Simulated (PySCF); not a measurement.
# Ways to converge the SCF of FrCl

The same problem is solved with other solver options, one edit a run.

Method: method and basis as typed in the scripts; program: PySCF 2.14.0.

2 further runs of the same task are left out: 2 for a known fault of the program.

## 1. The system as given

FrCl: 2 atoms, charge 0, spin multiplicity 1.

Bond lengths: Fr1–Cl2 2.805 Å.

## 2. Base script

Input file input.py:

```python
from pyscf import gto, scf, mp

mol = gto.M(
    atom='Fr 0 0 0; Cl 0 0 2.805',
    basis='jorge-dzp',
    charge=0,
    spin=0,
    verbose=4,
)
mf = scf.UHF(mol)
mf.kernel()
mp.MP2(mf).kernel()
mf.dip_moment()
print('orbital energies (hartree):', [e[max(0, n-3):n+3].round(4) for e, n in zip(mf.mo_energy, mol.nelec)])
```

Command:

```bash
OMP_NUM_THREADS=1 python input.py
```

Its log is not repeated here.

In short: E(SCF) = -22924.686697 Eh, 9 cycles, E(MP2) − E(SCF) = -0.27167 Eh, μ = 9.98 D (of the SCF density).

No relativity is included for the heavy element. The bond length is a typed value, not an optimised one.

## 3. Cycle limit 200

Edit 1 changes cycle limit: 50 → 200.

input.py, as its differences from that of step 2:

```diff
@@ -10,2 +10,3 @@
 mf = scf.UHF(mol)
+mf.max_cycle = 200
 mf.kernel()
```

Command:

```bash
OMP_NUM_THREADS=1 python input.py
```

What it wrote:

```text
PySCF version 2.14.0

[INPUT] verbose = 4
[INPUT] num. atoms = 2
[INPUT] num. electrons = 104
[INPUT] charge = 0
[INPUT] spin (= nelec alpha-beta = 2S) = 0
[INPUT] symmetry False subgroup None
[INPUT] Mole.unit = angstrom
[INPUT] Symbol           X                Y                Z      unit          X                Y                Z       unit  Magmom
[INPUT]  1 Fr     0.000000000000   0.000000000000   0.000000000000 AA    0.000000000000   0.000000000000   0.000000000000 Bohr   0.0
[INPUT]  2 Cl     0.000000000000   0.000000000000   2.805000000000 AA    0.000000000000   0.000000000000   5.300681779405 Bohr   0.0

nuclear repulsion = 279.020711212364
number of shells = 33
number of NR pGTOs = 191
number of NR cGTOs = 81
basis = jorge-dzp
ecp = {}

******** <class 'pyscf.scf.uhf.UHF'> ********
method = UHF
initial guess = minao
damping factor = 0
level_shift factor = 0
DIIS = <class 'pyscf.scf.diis.CDIIS'>
diis_start_cycle = 1
diis_space = 8
diis_damp = 0
SCF conv_tol = 1e-09
SCF conv_tol_grad = None
SCF max_cycles = 200
direct_scf = True
direct_scf_tol = 1e-13
number electrons alpha = 52  beta = 52
Set gradient conv threshold to 3.16228e-05
init E= -21468.9529942749
[... the frontier-level lines of each cycle are left out ...]
cycle= 1 E= -22924.6069193845  delta_E= -1.46e+03  |g|= 1.86  |ddm|= 5.78
cycle= 2 E= -22924.6814363132  delta_E= -0.0745  |g|= 0.12  |ddm|= 1.48
cycle= 3 E= -22924.6861541351  delta_E= -0.00472  |g|= 0.0392  |ddm|= 0.188
cycle= 4 E= -22924.6866902022  delta_E= -0.000536  |g|= 0.0026  |ddm|= 0.0429
cycle= 5 E= -22924.6866960782  delta_E= -5.88e-06  |g|= 0.000607  |ddm|= 0.0103
cycle= 6 E= -22924.6866966608  delta_E= -5.83e-07  |g|= 0.000123  |ddm|= 0.00258
cycle= 7 E= -22924.6866966927  delta_E= -3.19e-08  |g|= 3.76e-05  |ddm|= 0.000474
cycle= 8 E= -22924.6866966958  delta_E= -3.13e-09  |g|= 1.02e-05  |ddm|= 0.000164
cycle= 9 E= -22924.686696696  delta_E= -1.6e-10  |g|= 3.21e-06  |ddm|= 4.07e-05
Extra cycle  E= -22924.686696696  delta_E= 2.91e-11  |g|= 1.8e-06  |ddm|= 5.92e-06
converged SCF energy = -22924.686696696  <S^2> = 3.32534e-11  2S+1 = 1

******** <class 'pyscf.mp.ump2.UMP2'> ********
nocc = (np.int64(52), np.int64(52)), nmo = (81, 81)
E(UMP2) = -22924.958371299  E_corr = -0.27167460306583
E(SCS-UMP2) = -22924.9515535814  E_corr = -0.264856885412574
E_corr(same-spin) = -0.070560736461256
E_corr(oppo-spin) = -0.201113866604574
Dipole moment(X, Y, Z, Debye):  0.00000, -0.00000, -9.97731
orbital energies (hartree): [array([-0.3347, -0.3347, -0.3216,  0.0254,  0.1886,  0.1886]), array([-0.3347, -0.3347, -0.3216,  0.0254,  0.1886,  0.1886])]
```

It took 3.2 s on 1 thread of Arm Neoverse V2, shared host; peak memory 0.26 GiB.

Result: E(SCF) = -22924.686697 Eh (no change), 9 cycles, E(MP2) − E(SCF) = -0.27167 Eh, μ = 9.98 D (of the SCF density).

## 4. Initial guess sap

Edit 2 changes initial guess: minao → sap.

input.py, as its differences from that of step 2:

```diff
@@ -10,2 +10,3 @@
 mf = scf.UHF(mol)
+mf.init_guess = 'sap'
 mf.kernel()
```

Command:

```bash
OMP_NUM_THREADS=1 python input.py
```

What it wrote:

```text
[... 22 set-up lines left out, the same as in an earlier log ...]
initial guess = sap
[... 8 set-up lines left out, the same as in an earlier log ...]
SCF max_cycles = 50
[... 4 set-up lines left out, the same as in an earlier log ...]
Initial guess from superposition of atomic potentials (doi:10.1021/acs.jctc.8b01089)
This is the Gaussian fit version as described in doi:10.1063/5.0004046.
Found SAP basis sapgrasplarge
[... the frontier-level lines of each cycle are left out ...]
init E= -22924.3107508873
cycle= 1 E= -22924.6610466632  delta_E= -0.35  |g|= 0.242  |ddm|= 3.63
cycle= 2 E= -22924.6840705978  delta_E= -0.023  |g|= 0.0831  |ddm|= 0.615
cycle= 3 E= -22924.6866612629  delta_E= -0.00259  |g|= 0.00759  |ddm|= 0.099
cycle= 4 E= -22924.6866926217  delta_E= -3.14e-05  |g|= 0.00167  |ddm|= 0.0155
cycle= 5 E= -22924.6866964025  delta_E= -3.78e-06  |g|= 0.000391  |ddm|= 0.00694
cycle= 6 E= -22924.6866966699  delta_E= -2.67e-07  |g|= 0.000116  |ddm|= 0.00131
cycle= 7 E= -22924.6866966939  delta_E= -2.39e-08  |g|= 3.45e-05  |ddm|= 0.000377
cycle= 8 E= -22924.6866966958  delta_E= -1.96e-09  |g|= 9.4e-06  |ddm|= 0.000127
cycle= 9 E= -22924.686696696  delta_E= -1.82e-10  |g|= 3.09e-06  |ddm|= 3.15e-05
Extra cycle  E= -22924.6866966959  delta_E= 1.13e-10  |g|= 1.62e-06  |ddm|= 6.61e-06
converged SCF energy = -22924.6866966959  <S^2> = 2.3561597e-11  2S+1 = 1

******** <class 'pyscf.mp.ump2.UMP2'> ********
nocc = (np.int64(52), np.int64(52)), nmo = (81, 81)
E(UMP2) = -22924.9583713054  E_corr = -0.271674609489258
E(SCS-UMP2) = -22924.9515535868  E_corr = -0.264856890963445
E_corr(same-spin) = -0.0705607389503827
E_corr(oppo-spin) = -0.201113870538875
Dipole moment(X, Y, Z, Debye):  0.00000,  0.00000, -9.97731
orbital energies (hartree): [array([-0.3347, -0.3347, -0.3216,  0.0254,  0.1886,  0.1886]), array([-0.3347, -0.3347, -0.3216,  0.0254,  0.1886,  0.1886])]
```

Wall time 3.2 s (1 thread of Arm Neoverse V2, shared host).

This run: E(SCF) = -22924.686697 Eh (no change), 9 cycles, E(MP2) − E(SCF) = -0.27167 Eh, μ = 9.98 D (of the SCF density).

## 5. Convergence threshold 1e-16 hartree

Edit 3 changes convergence threshold: default → 1e-16 hartree.

input.py, as its differences from that of step 2:

```diff
@@ -10,2 +10,3 @@
 mf = scf.UHF(mol)
+mf.conv_tol = 1e-16
 mf.kernel()
```

Command:

```bash
OMP_NUM_THREADS=1 python input.py
```

What it wrote:

```text
[... 29 set-up lines left out, the same as in an earlier log ...]
SCF conv_tol = 1e-16
[... 5 set-up lines left out, the same as in an earlier log ...]
Set gradient conv threshold to 1e-08
init E= -21468.9529942749
[... the frontier-level lines of each cycle are left out ...]
cycle= 1 E= -22924.6069193845  delta_E= -1.46e+03  |g|= 1.86  |ddm|= 5.78
cycle= 2 E= -22924.6814363132  delta_E= -0.0745  |g|= 0.12  |ddm|= 1.48
cycle= 3 E= -22924.6861541351  delta_E= -0.00472  |g|= 0.0392  |ddm|= 0.188
cycle= 4 E= -22924.6866902022  delta_E= -0.000536  |g|= 0.0026  |ddm|= 0.0429
cycle= 5 E= -22924.6866960782  delta_E= -5.88e-06  |g|= 0.000607  |ddm|= 0.0103
cycle= 6 E= -22924.6866966608  delta_E= -5.83e-07  |g|= 0.000123  |ddm|= 0.00258
cycle= 7 E= -22924.6866966927  delta_E= -3.19e-08  |g|= 3.76e-05  |ddm|= 0.000474
cycle= 8 E= -22924.6866966958  delta_E= -3.13e-09  |g|= 1.02e-05  |ddm|= 0.000164
cycle= 9 E= -22924.686696696  delta_E= -1.6e-10  |g|= 3.21e-06  |ddm|= 4.07e-05
cycle= 10 E= -22924.686696696  delta_E= -2.18e-11  |g|= 9.78e-07  |ddm|= 9.61e-06
[... 24 lines of further cycles left out ...]
cycle= 35 E= -22924.686696696  delta_E= -4.73e-11  |g|= 4.81e-10  |ddm|= 2.99e-10
cycle= 36 E= -22924.686696696  delta_E= 1.09e-11  |g|= 4.16e-10  |ddm|= 2.76e-10
cycle= 37 E= -22924.686696696  delta_E= -1.46e-11  |g|= 3.54e-10  |ddm|= 2.59e-10
cycle= 38 E= -22924.6866966959  delta_E= 6.18e-11  |g|= 3.08e-10  |ddm|= 1.99e-10
cycle= 39 E= -22924.686696696  delta_E= -5.09e-11  |g|= 2.71e-10  |ddm|= 1.62e-10
cycle= 40 E= -22924.686696696  delta_E= 4.73e-11  |g|= 2.38e-10  |ddm|= 1.47e-10
cycle= 41 E= -22924.686696696  delta_E= -2.18e-11  |g|= 2.09e-10  |ddm|= 1.31e-10
cycle= 42 E= -22924.686696696  delta_E= -3.64e-11  |g|= 1.83e-10  |ddm|= 1.2e-10
cycle= 43 E= -22924.686696696  delta_E= 4.73e-11  |g|= 1.6e-10  |ddm|= 1.09e-10
cycle= 44 E= -22924.686696696  delta_E=    0  |g|= 1.39e-10  |ddm|= 9.37e-11
Extra cycle  E= -22924.686696696  delta_E= -6.91e-11  |g|= 7.7e-11  |ddm|= 2.79e-10
converged SCF energy = -22924.686696696  <S^2> = 0  2S+1 = 1

******** <class 'pyscf.mp.ump2.UMP2'> ********
nocc = (np.int64(52), np.int64(52)), nmo = (81, 81)
E(UMP2) = -22924.9583712994  E_corr = -0.271674603345245
E(SCS-UMP2) = -22924.9515535819  E_corr = -0.26485688581506
E_corr(same-spin) = -0.0705607363837312
E_corr(oppo-spin) = -0.201113866961513
Dipole moment(X, Y, Z, Debye):  0.00000, -0.00000, -9.97731
orbital energies (hartree): [array([-0.3347, -0.3347, -0.3216,  0.0254,  0.1886,  0.1886]), array([-0.3347, -0.3347, -0.3216,  0.0254,  0.1886,  0.1886])]
```

It took 5 s on 1 thread of Arm Neoverse V2, shared host.

This run: E(SCF) = -22924.686697 Eh (no change), 44 cycles, E(MP2) − E(SCF) = -0.27167 Eh, μ = 9.98 D (of the SCF density).

## 6. Smearing width 0.05 hartree

Edit 4 changes smearing width: none → 0.05 hartree; step after the SCF: mp2 → none.

input.py, as its differences from that of step 2:

```diff
@@ -1,2 +1,2 @@
-from pyscf import gto, scf, mp
+from pyscf import gto, scf
 
@@ -10,4 +10,4 @@
 mf = scf.UHF(mol)
+mf = scf.addons.smearing_(mf, sigma=0.05, method='fermi')
 mf.kernel()
-mp.MP2(mf).kernel()
 mf.dip_moment()
```

Command:

```bash
OMP_NUM_THREADS=1 python input.py
```

What it wrote:

```text
[... 20 set-up lines left out, the same as in an earlier log ...]
******** <class 'pyscf.scf.smearing.SmearingUHF'> ********
method = SmearingUHF
[... 14 set-up lines left out, the same as in an earlier log ...]
init E= -21468.9529942749
    sigma = 0.05  Optimized mu = -0.308930485061  entropy = 0.59301822046
    Total E(T) = -22924.5904130174  Free energy = -22924.6200639284  E0 = -22924.6052384729
cycle= 1 E= -22924.5904130174  delta_E= -1.46e+03  |g|= 5.12  |ddm|= 5.76
    sigma = 0.05  Optimized mu = -0.0888593967111  entropy = 1.69553636801
    Total E(T) = -22924.596973501  Free energy = -22924.6817503194  E0 = -22924.6393619102
cycle= 2 E= -22924.596973501  delta_E= -0.00656  |g|= 0.271  |ddm|=  1.5
    sigma = 0.05  Optimized mu = -0.163534899004  entropy = 0.68422454265
    Total E(T) = -22924.6583408952  Free energy = -22924.6925521223  E0 = -22924.6754465088
cycle= 3 E= -22924.6583408952  delta_E= -0.0614  |g|= 0.178  |ddm|= 0.296
    sigma = 0.05  Optimized mu = -0.137320178235  entropy = 0.945420197298
    Total E(T) = -22924.6495102161  Free energy = -22924.6967812259  E0 = -22924.673145721
cycle= 4 E= -22924.6495102161  delta_E= 0.00883  |g|= 0.00746  |ddm|= 0.0938
    sigma = 0.05  Optimized mu = -0.135957222315  entropy = 0.941701392434
    Total E(T) = -22924.6497224075  Free energy = -22924.6968074771  E0 = -22924.6732649423
cycle= 5 E= -22924.6497224075  delta_E= -0.000212  |g|= 0.00151  |ddm|= 0.0172
    sigma = 0.05  Optimized mu = -0.135955398083  entropy = 0.937606729153
    Total E(T) = -22924.6499290534  Free energy = -22924.6968093898  E0 = -22924.6733692216
cycle= 6 E= -22924.6499290534  delta_E= -0.000207  |g|= 0.000431  |ddm|= 0.00502
    sigma = 0.05  Optimized mu = -0.136006966555  entropy = 0.936993832668
    Total E(T) = -22924.6499597476  Free energy = -22924.6968094392  E0 = -22924.6733845934
cycle= 7 E= -22924.6499597476  delta_E= -3.07e-05  |g|= 8.74e-05  |ddm|= 0.000484
    sigma = 0.05  Optimized mu = -0.136004399405  entropy = 0.93707751968
    Total E(T) = -22924.6499555669  Free energy = -22924.6968094428  E0 = -22924.6733825049
cycle= 8 E= -22924.6499555669  delta_E= 4.18e-06  |g|= 1.68e-05  |ddm|= 0.000126
    sigma = 0.05  Optimized mu = -0.136002746125  entropy = 0.93708345908
    Total E(T) = -22924.6499552703  Free energy = -22924.6968094433  E0 = -22924.6733823568
cycle= 9 E= -22924.6499552703  delta_E= 2.97e-07  |g|= 5.27e-06  |ddm|= 4.46e-05
    sigma = 0.05  Optimized mu = -0.136003330998  entropy = 0.937080656141
    Total E(T) = -22924.6499554105  Free energy = -22924.6968094433  E0 = -22924.6733824269
cycle= 10 E= -22924.6499554105  delta_E= -1.4e-07  |g|= 1.82e-06  |ddm|= 1.55e-05
    sigma = 0.05  Optimized mu = -0.136003124162  entropy = 0.937082424665
    Total E(T) = -22924.649955322  Free energy = -22924.6968094432  E0 = -22924.6733823826
cycle= 11 E= -22924.649955322  delta_E= 8.84e-08  |g|= 3.88e-07  |ddm|= 4.93e-06
    sigma = 0.05  Optimized mu = -0.136003157913  entropy = 0.937081879904
    Total E(T) = -22924.6499553492  Free energy = -22924.6968094432  E0 = -22924.6733823962
cycle= 12 E= -22924.6499553492  delta_E= -2.72e-08  |g|= 1.06e-07  |ddm|= 1.12e-06
    sigma = 0.05  Optimized mu = -0.13600314113  entropy = 0.937081993969
    Total E(T) = -22924.6499553435  Free energy = -22924.6968094432  E0 = -22924.6733823934
cycle= 13 E= -22924.6499553435  delta_E= 5.72e-09  |g|= 2.81e-08  |ddm|= 2.05e-07
    sigma = 0.05  Optimized mu = -0.136003142858  entropy = 0.937081988779
    Total E(T) = -22924.6499553438  Free energy = -22924.6968094432  E0 = -22924.6733823935
cycle= 14 E= -22924.6499553438  delta_E= -2.44e-10  |g|= 1.4e-08  |ddm|= 3.29e-08
    sigma = 0.05  Optimized mu = -0.136003144556  entropy = 0.937081967319
    Total E(T) = -22924.6499553449  Free energy = -22924.6968094433  E0 = -22924.6733823941
Extra cycle  E= -22924.6499553449  delta_E= -1.13e-09  |g|= 7.07e-09  |ddm|= 2.33e-08
converged SCF energy = -22924.6499553449  <S^2> = 4.2632564e-14  2S+1 = 1
Dipole moment(X, Y, Z, Debye):  0.00000,  0.00000, -8.96956
orbital energies (hartree): [array([-0.3478, -0.3478, -0.3318,  0.0197,  0.1875,  0.1875]), array([-0.3478, -0.3478, -0.3318,  0.0197,  0.1875,  0.1875])]
```

It took 2.3 s on 1 thread of Arm Neoverse V2, shared host.

Outcome: E(SCF) = -22924.649955 Eh (+0.9998 eV from the base), 14 cycles, μ = 8.97 D.

The energy is that at the smeared occupations, without the entropy term.

## 7. Initial guess random

Edit 5 changes initial guess: minao → random.

input.py, as its differences from that of step 2:

```diff
@@ -10,2 +10,3 @@
 mf = scf.UHF(mol)
+mf.init_guess = 'random'
 mf.kernel()
```

Command:

```bash
OMP_NUM_THREADS=1 python input.py
```

What it wrote:

```text
[... 22 set-up lines left out, the same as in an earlier log ...]
initial guess = random
[... 13 set-up lines left out, the same as in an earlier log ...]
init E= -21468.9529942749
[... the frontier-level lines of each cycle are left out ...]
cycle= 1 E= -22924.6069193845  delta_E= -1.46e+03  |g|= 1.86  |ddm|= 5.78
cycle= 2 E= -22924.6814363132  delta_E= -0.0745  |g|= 0.12  |ddm|= 1.48
cycle= 3 E= -22924.6861541351  delta_E= -0.00472  |g|= 0.0392  |ddm|= 0.188
cycle= 4 E= -22924.6866902022  delta_E= -0.000536  |g|= 0.0026  |ddm|= 0.0429
cycle= 5 E= -22924.6866960782  delta_E= -5.88e-06  |g|= 0.000607  |ddm|= 0.0103
cycle= 6 E= -22924.6866966608  delta_E= -5.83e-07  |g|= 0.000123  |ddm|= 0.00258
cycle= 7 E= -22924.6866966927  delta_E= -3.19e-08  |g|= 3.76e-05  |ddm|= 0.000474
cycle= 8 E= -22924.6866966958  delta_E= -3.13e-09  |g|= 1.02e-05  |ddm|= 0.000164
cycle= 9 E= -22924.686696696  delta_E= -1.6e-10  |g|= 3.21e-06  |ddm|= 4.07e-05
Extra cycle  E= -22924.686696696  delta_E= 2.91e-11  |g|= 1.8e-06  |ddm|= 5.92e-06
converged SCF energy = -22924.686696696  <S^2> = 3.32534e-11  2S+1 = 1

******** <class 'pyscf.mp.ump2.UMP2'> ********
nocc = (np.int64(52), np.int64(52)), nmo = (81, 81)
E(UMP2) = -22924.958371299  E_corr = -0.27167460306583
E(SCS-UMP2) = -22924.9515535814  E_corr = -0.264856885412574
E_corr(same-spin) = -0.070560736461256
E_corr(oppo-spin) = -0.201113866604574
Dipole moment(X, Y, Z, Debye):  0.00000, -0.00000, -9.97731
orbital energies (hartree): [array([-0.3347, -0.3347, -0.3216,  0.0254,  0.1886,  0.1886]), array([-0.3347, -0.3347, -0.3216,  0.0254,  0.1886,  0.1886])]
```

It took 3.2 s on 1 thread of Arm Neoverse V2, shared host.

Result: E(SCF) = -22924.686697 Eh (no change), 9 cycles, E(MP2) − E(SCF) = -0.27167 Eh, μ = 9.98 D (of the SCF density).

## 8. All runs together

| run | E(SCF) (hartree) | from base (eV) | cycles | gap (eV) | SCF dipole (D) | after the SCF |
| --- | --- | --- | --- | --- | --- | --- |
| base | -22924.686697 | 0 | 9 | 9.44 | 9.98 | MP2 correlation -7.393 eV |
| cycle limit 200 | -22924.686697 | 0.0000 | 9 | 9.44 | 9.98 | MP2 correlation -7.393 eV |
| initial guess sap | -22924.686697 | 0.0000 | 9 | 9.44 | 9.98 | MP2 correlation -7.393 eV |
| convergence threshold 1e-16 hartree | -22924.686697 | 0.0000 | 44 | 9.44 | 9.98 | MP2 correlation -7.393 eV |
| smearing width 0.05 hartree | -22924.649955 | +0.9998 | 14 | n/a | 8.97 | n/a |
| initial guess random | -22924.686697 | 0.0000 | 9 | 9.44 | 9.98 | MP2 correlation -7.393 eV |

Wall time on 1 thread of Arm Neoverse V2, shared host, start-up included: base 3.3 s; cycle limit 200 3.2 s; initial guess sap 3.2 s; convergence threshold 1e-16 hartree 5 s; smearing width 0.05 hartree 2.3 s; initial guess random 3.2 s.

Distance from each run's final energy (log10 hartree) by cycle:

| run | cycle 1 | cycle 2 | cycle 3 | cycle 5 | cycle 8 | cycle 12 |
| --- | --- | --- | --- | --- | --- | --- |
| base | -1.1 | -2.3 | -3.3 | -6.2 | -9.7 | done |
| cycle limit 200 | -1.1 | -2.3 | -3.3 | -6.2 | -9.7 | done |
| initial guess sap | -1.6 | -2.6 | -4.5 | -6.5 | -10.0 | done |
| convergence threshold 1e-16 hartree | -1.1 | -2.3 | -3.3 | -6.2 | -9.7 | -10.0 |
| smearing width 0.05 hartree | -1.2 | -1.3 | -2.1 | -3.6 | -6.7 | -8.4 |
| initial guess random | -1.1 | -2.3 | -3.3 | -6.2 | -9.7 | done |

In words: No change of the SCF energy comes from cycle limit 200 or initial guess sap or convergence threshold 1e-16 hartree or initial guess random. PySCF falls back to minao for a guess that it doesn't know or can't read, so that run repeats the base. With cycle limit 200, initial guess sap, initial guess random the path hardly changes: 9 cycles against 9.
